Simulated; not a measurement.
# GdAlO3: from a guess to a relaxed structure, part 2 of 2

Where does this trial cell of GdAlO3 go when cell and atoms are let free?

DFT PBE, scalar-relativistic, plane waves, PAW.

**4. Full relaxation**

The end of the coarse run is made exact in the group found at a tolerance of 0.06 Å and reduced to its primitive cell.

input.yaml

```yaml
crystal:
  lattice:
    - [4.3085691789, 0.0, 0.0]
    - [0.0, 4.3085691789, 0.0]
    - [0.0, 0.0, 4.3085691789]
  atoms:
    - { symbol: Gd, position: [0.0, 0.0, 0.0], spin: 7.06 }
    - { symbol: Al, position: [0.5, 0.5, 0.5], spin: -0.17 }
    - { symbol: O, position: [0.0, 0.5, 0.0], spin: -0.29 }
    - { symbol: O, position: [0.0, 0.0, 0.5], spin: -0.29 }
    - { symbol: O, position: [0.5, 0.0, 0.0], spin: -0.29 }
basis:
  ecutwfc: 420
kpoints:
  mp_grid: { grid: [10, 10, 10] }
hamiltonian:
  xc: pbe
scf:
  occupations: { method: gaussian, width: 0.1 }
output:
  forces: true
  stress: true
  eigenvalues: true
  populations: true
  write_density: true
  write_potential: true
  elf: true
  volumetric_format: npy
magnetization:
  spin_polarized: true
relax:
  adjacent_minimum: "off"
  f_tol: 0.01
  max_steps: 80
  cell: { stress_tol: 0.05 }
```

Started as:

```console
> dft run input.yaml --threads 1 --pin off --max-ram 2560MiB --backend cpu --events-out ev --progress --plain --runs-dir out
```

The program printed:

```text
Warning: RAYON_NUM_THREADS=1 ignored (pool sized by the plan → 1); use --threads N
Gd: projections on atomic orbitals take those of the free atom [Kr 4d10] 4f7 5s2 5p6 5d1 6s2, of charge +0.00 (hamiltonian.pseudopotentials.projection_atoms); the dataset's partial waves leave at most 2.5e-4 of an orbital's norm unspanned inside its sphere
Engine: dft, x86_64-unknown-linux-gnu
Pseudopotentials: kind: paw
Pseudopotential: Gd, paw, valence charge 18, recommended cutoff 420 eV (normal), Gd.paw
Pseudopotential: Al, paw, valence charge 3, recommended cutoff 420 eV (normal), Al.paw
Pseudopotential: O, paw, valence charge 6, recommended cutoff 420 eV (normal), O.paw
Functional definition: PBE
  parameter kappa = 0.804
  parameter beta = 0.06672455060314922
  exchange = pbe_x(kappa = kappa, mu = beta*pi^2/3)
  correlation = pbe_c(beta = beta)
Crystal: 5 atoms, lattice volume = 79.983 Å³
Basis set: ecut = 420 eV, 1551 PW (Γ), exchange–correlation on 60×60×60 points (8 copies of the dense FFT grid, shifted against one another)
Bands: 29, of which v1, the nominal top of the filled ones, is band 20 counted from 1 (19 counted from 0)
Symmetry: 48 space group operations
Space group: Pm-3m (ITA 221), of the structure as read, at distance tolerance 4.3e-5 Å
Magnetic group: BNS 221.92 (UNI 1594), of the structure as read, at distance tolerance 4.3e-5 Å
k-points: 56 of 1000
Non-local potential: Gd, projectors of the file, l = 0: 3, l = 1: 2, l = 2: 2, l = 3: 3
Non-local potential: Al, projectors of the file, l = 0: 2, l = 1: 2, l = 2: 1
Non-local potential: O, projectors of the file, l = 0: 2, l = 1: 2, l = 2: 1
PAW form: soft (Blöchl's): semilocal exchange-correlation on the pseudo side does not see the compensation charge
PAW one-centre angular grid: Gd, 590 points (default); XC on 64 Gauss nodes
PAW one-centre angular grid: Al, 110 points (default); XC on 64 Gauss nodes
PAW one-centre angular grid: O, 110 points (default); XC on 64 Gauss nodes
Initial density: superposition of atomic densities (chi_scale 0.1, normalization cell, long waves kept (reshape's long-wave potential 0.00 eV rms))
Starting moments: Σ|m| = 8.1 μB on 5 of 5 sites
Initial wavefunctions: pseudopotential atomic-orbital guess
Functional: x = pbe(κ = 0.804, μ = 0.2195149727645171), c = pbe(β = 0.06672455060314922)
SCF iter   1: F=—  HF=-11571.978829 eV  |F-HF|=—  |Δ(HF+E_count)|=         —  Δρ=5.10e-2 (↑5.10e-2 ↓4.93e-2)  dr2=1.53e1  dr2_m=1.42e-1  M=6.519 μB ∫|m|=7.074 μB  β_m=0.30  ethr=3.10e-3  ⟨swp⟩=5.2  Hψ=12459  notcnv=0  defer=41
Mixer restart at iter 1: flushing history
preconditioner: auto → Kerker (q_TF=auto, 2.420 Å⁻¹)  [metal: Δε(μ)=0.003 eV  Ē_g=11.500 eV  σ=0.100 eV  W_gap=0.02  n_scr=18 (ndim 8)  ℏωp=25.3 eV  f_vac=0.000  D(μ)=3.03/eV (n_scr^D=26)]
spin=Collinear: Kerker preconditioning applied to the charge; magnetization (m = ρ↑ − ρ↓) channel mixes plain (no charge-response kernel on spin).
SCF iter   2: F=—  HF=-11570.545038 eV  |F-HF|=—  |Δ(HF+E_count)|=    1.43e0  Δρ=3.05e-2 (↑2.87e-2 ↓3.05e-2)  dr2=7.18e0  dr2_m=7.33e-2  M=6.511 μB ∫|m|=6.961 μB  β_m=0.46  ethr=3.10e-3  ⟨swp⟩=3.5  Hψ=8034  notcnv=0  defer=318
SCF iter   3: F=—  HF=-11570.992831 eV  |F-HF|=—  |Δ(HF+E_count)|=   4.48e-1  Δρ=1.60e-2 (↑1.60e-2 ↓1.56e-2)  dr2=2.68e0  dr2_m=1.60e-2  M=6.460 μB ∫|m|=6.894 μB  β_m=0.61  ethr=3.10e-3  ⟨swp⟩=3.1  Hψ=6603  notcnv=0  defer=295
SCF iter   4: F=—  HF=-11570.482069 eV  |F-HF|=—  |Δ(HF+E_count)|=   5.11e-1  Δρ=2.19e-2 (↑2.19e-2 ↓8.31e-3)  dr2=3.65e-1  dr2_m=6.51e-2  M=6.050 μB ∫|m|=6.980 μB  β_m=0.69  ethr=3.10e-3  ⟨swp⟩=3.5  Hψ=7740  notcnv=0  defer=178
SCF iter   5: F=—  HF=-11571.093485 eV  |F-HF|=—  |Δ(HF+E_count)|=   6.11e-1  Δρ=8.03e-3 (↑6.57e-3 ↓8.03e-3)  dr2=6.00e-2  dr2_m=2.21e-2  M=5.950 μB ∫|m|=7.151 μB  β_m=0.82  ethr=9.36e-4  ⟨swp⟩=3.2  Hψ=7374  notcnv=0  defer=167
SCF iter   6: F=—  HF=-11571.213525 eV  |F-HF|=—  |Δ(HF+E_count)|=         —  Δρ=5.03e-3 (↑2.19e-3 ↓5.03e-3)  dr2=2.39e-2  dr2_m=5.43e-3  M=5.827 μB ∫|m|=7.344 μB  β_m=0.82  ethr=1.54e-4  ⟨swp⟩=2.2  Hψ=6387  notcnv=0  defer=167
Mixer restart at iter 6: flushing history
SCF iter   7: F=—  HF=-11571.244875 eV  |F-HF|=—  |Δ(HF+E_count)|=   3.14e-2  Δρ=2.05e-3 (↑2.05e-3 ↓1.69e-3)  dr2=7.03e-3  dr2_m=5.17e-4  M=5.796 μB ∫|m|=7.369 μB  β_m=0.86  ethr=6.13e-5  ⟨swp⟩=2.1  Hψ=6561  notcnv=0  defer=173
SCF iter   8: F=—  HF=-11571.251494 eV  |F-HF|=—  |Δ(HF+E_count)|=   6.62e-3  Δρ=9.99e-4 (↑8.94e-4 ↓9.99e-4)  dr2=9.23e-4  dr2_m=4.90e-4  M=5.778 μB ∫|m|=7.401 μB  β_m=0.91  ethr=1.80e-5  ⟨swp⟩=2.0  Hψ=5986  notcnv=0  defer=178
SCF iter   9: F=—  HF=-11571.252712 eV  |F-HF|=—  |Δ(HF+E_count)|=   1.22e-3  Δρ=1.08e-3 (↑1.08e-3 ↓4.73e-4)  dr2=1.52e-3  dr2_m=1.88e-4  M=5.752 μB ∫|m|=7.414 μB  β_m=0.74  ethr=2.37e-6  ⟨swp⟩=2.0  Hψ=6114  notcnv=0  defer=178
SCF iter  10: F=—  HF=-11571.252527 eV  |F-HF|=—  |Δ(HF+E_count)|=   1.85e-4  Δρ=3.71e-4 (↑3.71e-4 ↓1.34e-4)  dr2=2.82e-4  dr2_m=2.24e-5  M=5.748 μB ∫|m|=7.423 μB  β_m=0.87  ethr=2.37e-6  ⟨swp⟩=2.0  Hψ=5851  notcnv=0  defer=180
SCF iter  11: F=—  HF=-11571.252494 eV  |F-HF|=—  |Δ(HF+E_count)|=   3.32e-5  Δρ=8.55e-5 (↑7.67e-5 ↓8.55e-5)  dr2=1.03e-5  dr2_m=1.91e-6  M=5.749 μB ∫|m|=7.426 μB  β_m=0.94  ethr=7.23e-7  ⟨swp⟩=2.0  Hψ=5622  notcnv=0  defer=179
SCF iter  12: F=—  HF=-11571.253075 eV  |F-HF|=—  |Δ(HF+E_count)|=   5.82e-4  Δρ=2.19e-5 (↑2.19e-5 ↓2.12e-5)  dr2=3.48e-7  dr2_m=1.48e-7  M=5.748 μB ∫|m|=7.427 μB  β_m=0.97  ethr=2.64e-8  ⟨swp⟩=2.0  Hψ=5444  notcnv=0  defer=179
SCF iter  13: F=—  HF=-11571.253076 eV  |F-HF|=—  |Δ(HF+E_count)|=   8.68e-7  Δρ=8.42e-6 (↑6.58e-6 ↓8.42e-6)  dr2=3.33e-8  dr2_m=3.04e-8  M=5.748 μB ∫|m|=7.427 μB  β_m=0.97  ethr=8.91e-10  ⟨swp⟩=2.0  Hψ=5407  notcnv=0  defer=179
SCF iter  14: F=-11571.253076 eV  HF=-11571.253076 eV  |F-HF|=9.93e-8  |Δ(HF+E_count)|=   9.78e-8  Δρ=7.81e-6 (↑7.81e-6 ↓3.41e-6)  dr2=9.40e-8  dr2_m=7.41e-9  M=5.748 μB ∫|m|=7.428 μB  ethr=8.54e-11  ⟨swp⟩=13.6  Hψ=23176  notcnv=0
SCF 1 converged in 14 iterations: F = -11571.253076 eV  dr2 = 9.40e-8
relax step   1: F+E_penalty+E_count = -11571.25307633 eV  Δ(F+E_penalty+E_count) = +0.000e0 eV  max|allowed force component| = 8.424e-30 eV/Å  Δτ_max = 0.0000 Å  P = -0.527 GPa  Ω = 79.983 Å³  (14 SCF iters, dr2 threshold 1.00e-7 eV, accepted)
[... 16 lines left out ...]
relax step   2: F+E_penalty+E_count = -11571.25520013 eV  Δ(F+E_penalty+E_count) = -2.124e-3 eV  max|allowed force component| = 1.025e-30 eV/Å  Δτ_max = 0.0000 Å  P = +0.073 GPa  Ω = 79.496 Å³  energy of the carried Pulay correction = +1.429e-3 eV  (7 SCF iters, dr2 threshold 5.00e-7 eV, accepted)
[... 12 lines left out ...]
relax step   3: F+E_penalty+E_count = -11571.25503995 eV  Δ(F+E_penalty+E_count) = +1.602e-4 eV  max|allowed force component| = 2.638e-30 eV/Å  Δτ_max = 0.0000 Å  P = +0.000 GPa  Ω = 79.555 Å³  energy of the carried Pulay correction = +1.255e-3 eV  (7 SCF iters, dr2 threshold 1.35e-8 eV, accepted)
[... 14 lines left out ...]
relax step   4: F+E_penalty+E_count = -11571.25399613 eV  Δ(F+E_penalty+E_count) = +1.044e-3 eV  max|allowed force component| = 4.976e-30 eV/Å  Δτ_max = 0.0000 Å  P = -0.028 GPa  Ω = 79.555 Å³  stress off target by 2.82e-2 GPa  SCF on the basis re-selected at this cell (its energy is not comparable with the rows above)  (9 SCF iters)
basis re-selected at this cell: Δ(F+E_penalty+E_count) = +1.044e-3 eV, ΔP = -0.029 GPa vs the last step (what re-selecting the basis moved, of the pressure what is left beyond the Pulay correction that the steps carried, after the strain that the cell walked since its last selection, with what the two solves' SCF thresholds leave and, on support functions, any second-order correction that the steps lacked; it is no measure of the basis error at this ecutwfc). This SCF's stress stands 2.82e-2 GPa from its target on what of the cell is left free (relax.cell.stress_tol is 5.00e-2 GPa) and its largest allowed force component is 4.98e-30 eV/Å (relax.f_tol is 1.00e-2 eV/Å): within both
SCF converged after 9 iterations
Magnetization: 5.7494 μB (22.3747 up, 16.6253 down)
Absolute magnetization: 7.4147 μB (∫|ρ↑−ρ↓|, with the PAW one-centre terms)
Spin contamination: 0.7354 ħ² per cell (⟨S²⟩ above its minimum at these occupations)
Per-site moments (μB) at R_I (Å): [(6.380772082377627, 0.8870533842243521), (-0.08560837831375011, 1.2544829265190307), (-0.2372970390337699, 0.8870533842243521), (-0.23729703903376917, 0.8870533842243521), (-0.23729703903377025, 0.8870533842243521)]
Free energy (F): -11571.253996 eV
Harris-Foulkes:  -11571.253996 eV  (|F-HF|=1.09e-11)
Internal energy: -11571.244637 eV  (E = F + TS)
E sigma→0 (E₀):  -11571.249317 eV
Entropy (-TS):   -0.009359 eV (-1.872 meV/atom)
Fermi energy:    6.310061 eV
--- Per-component energies (eV) ---
  E_band       = -92.385118
  E_kinetic    = 952.139068
  E_local      = -4129.435453  (includes V_loc(G=0)·N_el)
  E_nonlocal   = 432.005200
  E_hartree    = 1711.899486
  E_xc         = -495.515237
  E_vxc        = -565.499438  (∫ρ·V_xc dr)
  E_paw        = -7382.698644  (= ΣΔE_a)
  E_vpaw       = -205.400580  (= ΣTr[D̂ρ^β])
  E_aug_tail   = 0.007087  (compensation charges beyond the density's cutoff)
  E_ewald      = -2659.646145
  E_smearing   = -0.009359  (= −TS)
  E_closure    = 0.000000  (closes the sum)
  Σ components = -11571.253996   (vs F -11571.253996, Δ=0.00e0)
--- Forces (eV/Å), atoms counted from 1 ---
  atom   1  Gd    -0.00000000    -0.00000000    -0.00000000
  atom   2  Al     0.00000000     0.00000000    -0.00000000
  atom   3  O      0.00000000    -0.00000000     0.00000000
  atom   4  O      0.00000000     0.00000000     0.00000000
  atom   5  O     -0.00000000     0.00000000    -0.00000000
  max |Σ_I F_I| component: 6.67e-30 eV/Å
--- Stress (GPa, compression-positive) ---
       -0.028235       0.000000       0.000000
        0.000000      -0.028235       0.000000
        0.000000       0.000000      -0.028235
  P = ⅓ Tr σ = -0.0282 GPa (-0.282 kbar)
--- Band table (eV; the first three rows and the last of 112) ---
  k-point 0 ↑: bands = ["-35.6793", "-13.3983", "-13.3983", "-13.3983", "-10.0578", "-9.8467", "-9.8467", "3.7252", "3.7252", "3.7252", "3.8263", "4.0113", "4.0113", "4.0113", "4.4666", "4.6475", "4.6475", "4.6475", "5.7876", "5.7876", "5.7876", "7.0951", "7.0951", "7.0951", "11.6783", "11.6783", "11.6783", "12.1971", "12.1971"]
[... 3 lines left out ...]
--- Relaxed structure (3 steps of the walk, 3 accepted, 1 SCFs on fresh bases) ---
  F+E_penalty+E_count = -11571.25399613 eV   max|allowed force component| = 4.976e-30 eV/Å   (the final SCF, on the basis selected at the relaxed cell)
  cell:  # Å, volume = 79.5550 Å³
    - [4.3008648932089795, -5.015442563508409e-37, -3.209883240645393e-35]
    - [-1.2889687388216655e-34, 4.3008648932089795, 1.6049416203226965e-35]
    - [3.209883240645393e-35, 1.6049416203226965e-35, 4.3008648932089795]
  atoms:
    - { symbol: Gd, position: [9.312497685879701e-37, -3.521288187488824e-37, -1.1640622107211727e-38] }
    - { symbol: Al, position: [0.5, 0.5, 0.5] }
    - { symbol: O, position: [9.312497685907772e-37, 0.5, -1.1640622107953078e-38] }
    - { symbol: O, position: [1.1640622107404092e-36, -3.3757804111149325e-37, 0.5] }
    - { symbol: O, position: [0.5, -4.53984262188057e-37, -1.1640622106893661e-38] }
--- Löwdin populations: 5 sites ---
  site symbol       q [e]    m [muB]
     0     Gd     17.2993     6.5982
     1     Al      2.1540    -0.1042
     2      O      6.4801    -0.2513
     3      O      6.4801    -0.2513
     4      O      6.4801    -0.2513
  spilling = 0.002731 (of n_electrons = 39.000000)
```

It took 53 s on 1 thread of Intel Xeon 6975P-C (Granite Rapids), shared host; peak memory 0.56 GiB.

Step by step:

```
step  E - E(step 1) (eV/cell)  largest force component (eV/Å)  pressure (GPa)  volume (Å³)
   1                   0.0000                          0.0000           -0.53        79.98
   2                  -0.0021                          0.0000            0.07        79.50
   3                  -0.0020                          0.0000            0.00        79.55
   4                  -0.0009                          0.0000           -0.03        79.55
```

Step 1 is the start. Step 4 repeats the geometry before it on a plane-wave basis chosen anew for that cell, so its energy need not be comparable with the rows above.

|  | before | after | change |
| --- | --- | --- | --- |
| a (Å) | 4.309 | 4.301 | -0.2 % |
| b (Å) | 4.309 | 4.301 | -0.2 % |
| c (Å) | 4.309 | 4.301 | -0.2 % |
| volume (Å³/atom) | 16.00 | 15.91 | -0.5 % |
| shortest distance (Å) | 2.154 | 2.150 | -0.2 % |
| space group (0.01 Å) | Pm-3m | Pm-3m | same |

The run keeps the 48 symmetry operations of the start, so it could not have lowered the symmetry.

Site by site:

```csv
atom,moment in the atom's sphere (μB),Löwdin electrons
Gd1,6.38,17.30
Al2,-0.09,2.15
O3,-0.24,6.48
O4,-0.24,6.48
O5,-0.24,6.48
```

Density in a lattice plane of the grid's cell (edges 4.30 and 4.30 Å, at 1.000 of the third edge), which holds Gd and O.

Values in e/Å³, 12 rows by 12 columns:
```
 9.64  6.62  2.10  0.57  0.87  2.90  4.89  2.90  0.87  0.57  2.10  6.62
 3.11  2.10  0.74  0.25  0.33  0.77  1.17  0.77  0.33  0.25  0.74  2.10
 0.79  0.57  0.25  0.12  0.12  0.18  0.23  0.18  0.12  0.12  0.25  0.57
 1.35  0.87  0.33  0.12  0.06  0.06  0.06  0.06  0.06  0.12  0.33  0.87
 4.97  2.90  0.77  0.18  0.06  0.03  0.03  0.03  0.06  0.18  0.77  2.90
 7.66  4.89  1.17  0.23  0.06  0.03  0.03  0.03  0.06  0.23  1.17  4.89
 4.97  2.90  0.77  0.18  0.06  0.03  0.03  0.03  0.06  0.18  0.77  2.90
 1.35  0.87  0.33  0.12  0.06  0.06  0.06  0.06  0.06  0.12  0.33  0.87
 0.79  0.57  0.25  0.12  0.12  0.18  0.23  0.18  0.12  0.12  0.25  0.57
 3.11  2.10  0.74  0.25  0.33  0.77  1.17  0.77  0.33  0.25  0.74  2.10
 9.64  6.62  2.10  0.57  0.87  2.90  4.89  2.90  0.87  0.57  2.10  6.62
13.34  9.64  3.11  0.79  1.35  4.97  7.66  4.97  1.35  0.79  3.11  9.64
```
Columns run along the first of these edges and rows up along the second, over one cell in 12 and 12 even steps from the bottom left corner. Atoms in the plane (fractional): Gd at (0.00, 1.00), O at (0.00, 0.50), O at (0.50, 1.00).

ELF in the same plane.

Ten even steps from '0' (0.02) to '9' (0.83):
```
469996347997579974369996
999984236999999963248999
999863125899999852136899
766421013678887631012466
332110001345654310001123
544321000112221100012344
988764200000000000246788
999986410000000001468999
579998521000000012589997
258998631000000013689985
579998521000000012589997
999986410000000001468999
988764200000000000246788
544321000112221100012344
332110001345654310001123
766421013678887631012466
999863125899999852136899
999984236999999963248999
469996347997579974369996
038996347985258974369983
```
Columns run along the first of these edges and rows up along the second, over one cell in 24 and 20 even steps from the bottom left corner. Atoms in the plane (fractional): Gd at (0.00, 1.00), O at (0.00, 0.50), O at (0.50, 1.00).

Both are smooth fields of the valence electrons: close to the nuclei they are not physical.

Spin density (up less down) in a lattice plane of the grid's cell (edges 4.30 and 4.30 Å, at 1.000 of the third edge), which holds Gd and O.

Values in e/Å³, 12 rows by 12 columns:
```
 7.62  3.78  0.51  0.03 -0.05 -0.18 -0.10 -0.18 -0.05  0.03  0.51  3.78
 1.05  0.51  0.09  0.01 -0.01 -0.02 -0.01 -0.02 -0.01  0.01  0.09  0.51
 0.04  0.03  0.01  0.00  0.00  0.00  0.00  0.00  0.00  0.00  0.01  0.03
-0.11 -0.05 -0.01  0.00  0.00  0.00  0.00  0.00  0.00  0.00 -0.01 -0.05
-0.51 -0.18 -0.02  0.00  0.00  0.00  0.00  0.00  0.00  0.00 -0.02 -0.18
-0.36 -0.10 -0.01  0.00  0.00  0.00  0.00  0.00  0.00  0.00 -0.01 -0.10
-0.51 -0.18 -0.02  0.00  0.00  0.00  0.00  0.00  0.00  0.00 -0.02 -0.18
-0.11 -0.05 -0.01  0.00  0.00  0.00  0.00  0.00  0.00  0.00 -0.01 -0.05
 0.04  0.03  0.01  0.00  0.00  0.00  0.00  0.00  0.00  0.00  0.01  0.03
 1.05  0.51  0.09  0.01 -0.01 -0.02 -0.01 -0.02 -0.01  0.01  0.09  0.51
 7.62  3.78  0.51  0.03 -0.05 -0.18 -0.10 -0.18 -0.05  0.03  0.51  3.78
14.80  7.62  1.05  0.04 -0.11 -0.51 -0.36 -0.51 -0.11  0.04  1.05  7.62
```
Columns run along the first of these edges and rows up along the second, over one cell in 12 and 12 even steps from the bottom left corner. Atoms in the plane (fractional): Gd at (0.00, 1.00), O at (0.00, 0.50), O at (0.50, 1.00).

Outside the cores ELF peaks at 0.84 in the shell around Al, 0.8 Å from Al; 0.83 in the shell around O, 0.6 Å from O.

**5. What came out**

The summary covers parts 1 to 2. Changes of volume or cell count from the first structure of part 1.

| quantity | value |
| --- | --- |
| symmetry at the end (tolerance 0.05 Å) | space group Pm-3m (No. 221) |
| conventional cell | a = 4.301 Å, b = 4.301 Å, c = 4.301 Å, α = 90.00°, β = 90.00°, γ = 90.00° |
| volume | 15.91 Å³/atom |
| energy over the elements (uncorrected; H, N, O, F and Cl as molecules) | -1.32 eV/atom |
| gap on the mesh | none (metal) |
| total moment | 5.75 μB/cell |

**Reading.** The space group Pm-3m (No. 221) is kept, and the volume per atom grows by 24.8 % from the first guess. It lies below the elements, which doesn't yet make it stable: competing phases were not computed in this session. No finished test with a distortion of lower symmetry is shown, so the end may be a saddle point. The runs treat Gd without spin-orbit coupling. The open f shell has no Hubbard U here, which places its levels poorly. Other magnetic orders were not searched.
